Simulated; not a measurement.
# LiPb(012) (R-3m bulk, slab 10 Å thick): simulated STM

The task: relax LiPb(012) (R-3m bulk, slab 10 Å thick) and compute the vacuum tail of its states by energy, as an STM tip samples it.

Computed with an electronic-structure code (DFT PBE, scalar-relativistic, plane waves, PAW, unless a step's input says otherwise).

**1. Starting point**

Symmetry: P2/m, No. 10, monoclinic system. Conventional cell: a = 3.542 Å, b = 4.987 Å, c = 28.061 Å, α = 90.00°, β = 90.00°, γ = 90.00°. Li (site symmetry m) has 6 Pb at 3.06 to 3.09 Å as nearest neighbours. Around Pb (site symmetry m) lie 6 Li at 3.06 to 3.09 Å. Li (site symmetry m) has 8 Pb at 3.06 to 3.09 Å as nearest neighbours. Pb (site symmetry m) is surrounded by 8 Li at 3.06 to 3.09 Å. Around Li (site symmetry 2/m) lie 8 Pb at 3.06 to 3.09 Å. Pb (site symmetry 2/m) is surrounded by 8 Li at 3.06 to 3.09 Å.

Coordinates:

```
CELL_PARAMETERS angstrom
3.54184 0.00000 0.00000
0.00000 4.98700 0.00000
0.00000 0.00000 28.06075
ATOMIC_POSITIONS crystal
Li 0.49126 0.00000 0.32073
Pb 0.99126 0.50000 0.32073
Li 0.48253 0.50000 0.41037
Pb 0.98253 0.00000 0.41037
Li 0.47379 0.00000 0.50000
Pb 0.97379 0.50000 0.50000
Li 0.46506 0.50000 0.58963
Pb 0.96506 0.00000 0.58963
Li 0.45632 0.00000 0.67927
Pb 0.95632 0.50000 0.67927
```

Slab cut from the bulk at the bulk's listed lattice constants, lower half held.

**2. Relaxing the atoms**

input.yaml reads:

```yaml
crystal:
  lattice:
    - [3.54184496, 0.0, 0.0]
    - [0.0, 4.98700057, 0.0]
    - [0.0, 0.0, 28.0607471683]
  atoms:
    - { symbol: Li, position: [0.49126494, 0.0, 0.3207327284] }
    - { symbol: Pb, position: [0.99126494, 0.5, 0.3207327284] }
    - { symbol: Li, position: [0.48252988, 0.5, 0.4103663592] }
    - { symbol: Pb, position: [0.98252988, 0.0, 0.4103663592] }
    - { symbol: Li, position: [0.47379482, 0.0, 0.5] }
    - { symbol: Pb, position: [0.97379482, 0.5, 0.5] }
    - { symbol: Li, position: [0.46505976, 0.5, 0.5896336408] }
    - { symbol: Pb, position: [0.96505976, 0.0, 0.5896336408] }
    - { symbol: Li, position: [0.4563247, 0.0, 0.6792672716] }
    - { symbol: Pb, position: [0.9563247, 0.5, 0.6792672716] }
basis:
  ecutwfc: 420.0
  fft_grid_basis: typed
kpoints:
  mp_grid: { grid: [7, 5, 1] }
hamiltonian:
  xc: pbe
  pseudopotentials: { kind: paw }
scf:
  occupations: { method: gaussian, width: 0.1 }
output:
  forces: true
  eigenvalues: true
efield:
  axis: 3
  dipole_correction: true
  ramp_width: 0.04
relax:
  adjacent_minimum: "off"
  f_tol: 0.04
  max_steps: 40
  constraints: [{ sites: [0, 1, 2, 3] }]
```

The run is started by

```bash
> dft run input.yaml --threads 1 --pin off --max-ram 2211MiB --backend cpu --events-out ev --progress --plain --runs-dir out
```

Output (excerpt; [...] marks lines left out):

```text
Warning: RAYON_NUM_THREADS=1 ignored (pool sized by the plan → 1); use --threads N
[...]
Pseudopotentials: kind: paw
Pseudopotential: Li, paw, valence charge 3, recommended cutoff 420 eV (normal), Li.paw
Pseudopotential: Pb, paw, valence charge 14, recommended cutoff 420 eV (normal), Pb.paw
Functional definition: PBE
[...]
Crystal: 10 atoms, lattice volume = 495.642 Å³
Basis set: ecut = 420 eV, 9707 PW (Γ), exchange–correlation on 48×72×384 points (8 copies of the dense FFT grid, shifted against one another)
Bands: 53, of which v1, the nominal top of the filled ones, is band 43 counted from 1 (42 counted from 0)
Symmetry: 2 space group operations
k-points: 12 of 35 (time reversal used)
[...]
SCF iter   1: F=—  HF=-60557.365703 eV  |F-HF|=—  |Δ(HF+E_count)|=         —  Δρ=1.34e-3  dr2=1.09e-1  ethr=1.77e-3  p=0.000 e·Å  D=9.84e-14 V/Å  ΔV_dip=-0.00 eV  dr2_dipole=6.84e-10  V_vac-E_F(+/−)=3.92/3.92 eV  ⟨swp⟩=11.7  Hψ=3480  notcnv=0  defer=3
[...]
relax step   1: F+E_penalty+E_count = -60557.35798817 eV  Δ(F+E_penalty+E_count) = +0.000e0 eV  max|allowed force component| = 1.932e-1 eV/Å  Δτ_max = 0.0000 Å  (6 SCF iters, dr2 threshold 4.00e-5 eV, accepted)
[...]
relax step   2: F+E_penalty+E_count = -60557.36611796 eV  Δ(F+E_penalty+E_count) = -8.130e-3 eV  max|allowed force component| = 1.167e-1 eV/Å  Δτ_max = 0.1852 Å  (8 SCF iters, dr2 threshold 2.33e-6 eV, accepted)
[...]
Fermi energy:    1.622322 eV
Dipole field:    D = 0.002633 V/Å  (p = 0.007211 e·Å, saw-weighted, corrected)
Work function:   Φ+ = 3.6913 eV   Φ− = 3.7652 eV
Levels:          The Fermi level and band energies are counted from a zero that moves with the ramp; work functions are not
[...]
--- Forces (eV/Å), atoms counted from 1 ---
  atom   1  Li    -0.01197725     0.00000000     0.03855793
  atom   2  Pb    -0.02182974     0.00000000    -0.00482578
  atom   3  Li     0.01080192     0.00000000     0.06227016
  atom   4  Pb     0.01352033     0.00000000    -0.08688982
  atom   5  Li     0.00105290     0.00000000    -0.01499547
  atom   6  Pb     0.00138970     0.00000000    -0.01578335
  atom   7  Li     0.00206922     0.00000000     0.03684763
  atom   8  Pb     0.00252383     0.00000000    -0.00154508
[...]
--- Band table (eV; the first three rows and the last of 12) ---
[...]
--- Relaxed structure (3 steps of the walk, 3 accepted, 0 SCFs on fresh bases) ---
  F+E_penalty+E_count = -60557.36856118 eV   max|allowed force component| = 3.685e-2 eV/Å
  atoms:
    - { symbol: Li, position: [0.49126494, 0.0, 0.3207327284] }
    - { symbol: Pb, position: [0.99126494, 0.5, 0.3207327284] }
    - { symbol: Li, position: [0.4825298800000001, 0.5, 0.4103663592] }
    - { symbol: Pb, position: [0.98252988, 0.0, 0.4103663592] }
    - { symbol: Li, position: [0.4783541940136097, 0.0, 0.503418258042605] }
    - { symbol: Pb, position: [0.978830537374954, 0.5, 0.5007650067383205] }
    - { symbol: Li, position: [0.4756783717785237, 0.5, 0.5891694834979347] }
    - { symbol: Pb, position: [0.9755793851992358, 0.0, 0.5951982496793381] }
    - { symbol: Li, position: [0.4748872382751954, 0.0, 0.6837641857275709] }
    - { symbol: Pb, position: [0.9750377831924358, 0.5, 0.6809959013758087] }
```

Run time: 2.4 min. Hardware: 1 thread of Arm Neoverse V1, shared host; peak memory 0.65 GiB.

The steps of the relaxation:

```
step  energy from step 1 (eV/cell)  largest force component (eV/Å)
   1                        0.0000                          0.1932
   2                       -0.0081                          0.1167
   3                       -0.0106                          0.0368
```

Step 1 is the start.

The cell repeats along c, and a dipole correction in the vacuum removes the field between the copies.

Atoms 1, 2, 3, 4, counted from 1, stay fixed.

This gives work function 3.69 eV (top face), 3.77 eV (bottom face); dipole along +c 0.007 e·Å per cell.

(Part 1 of 2 ends here.)
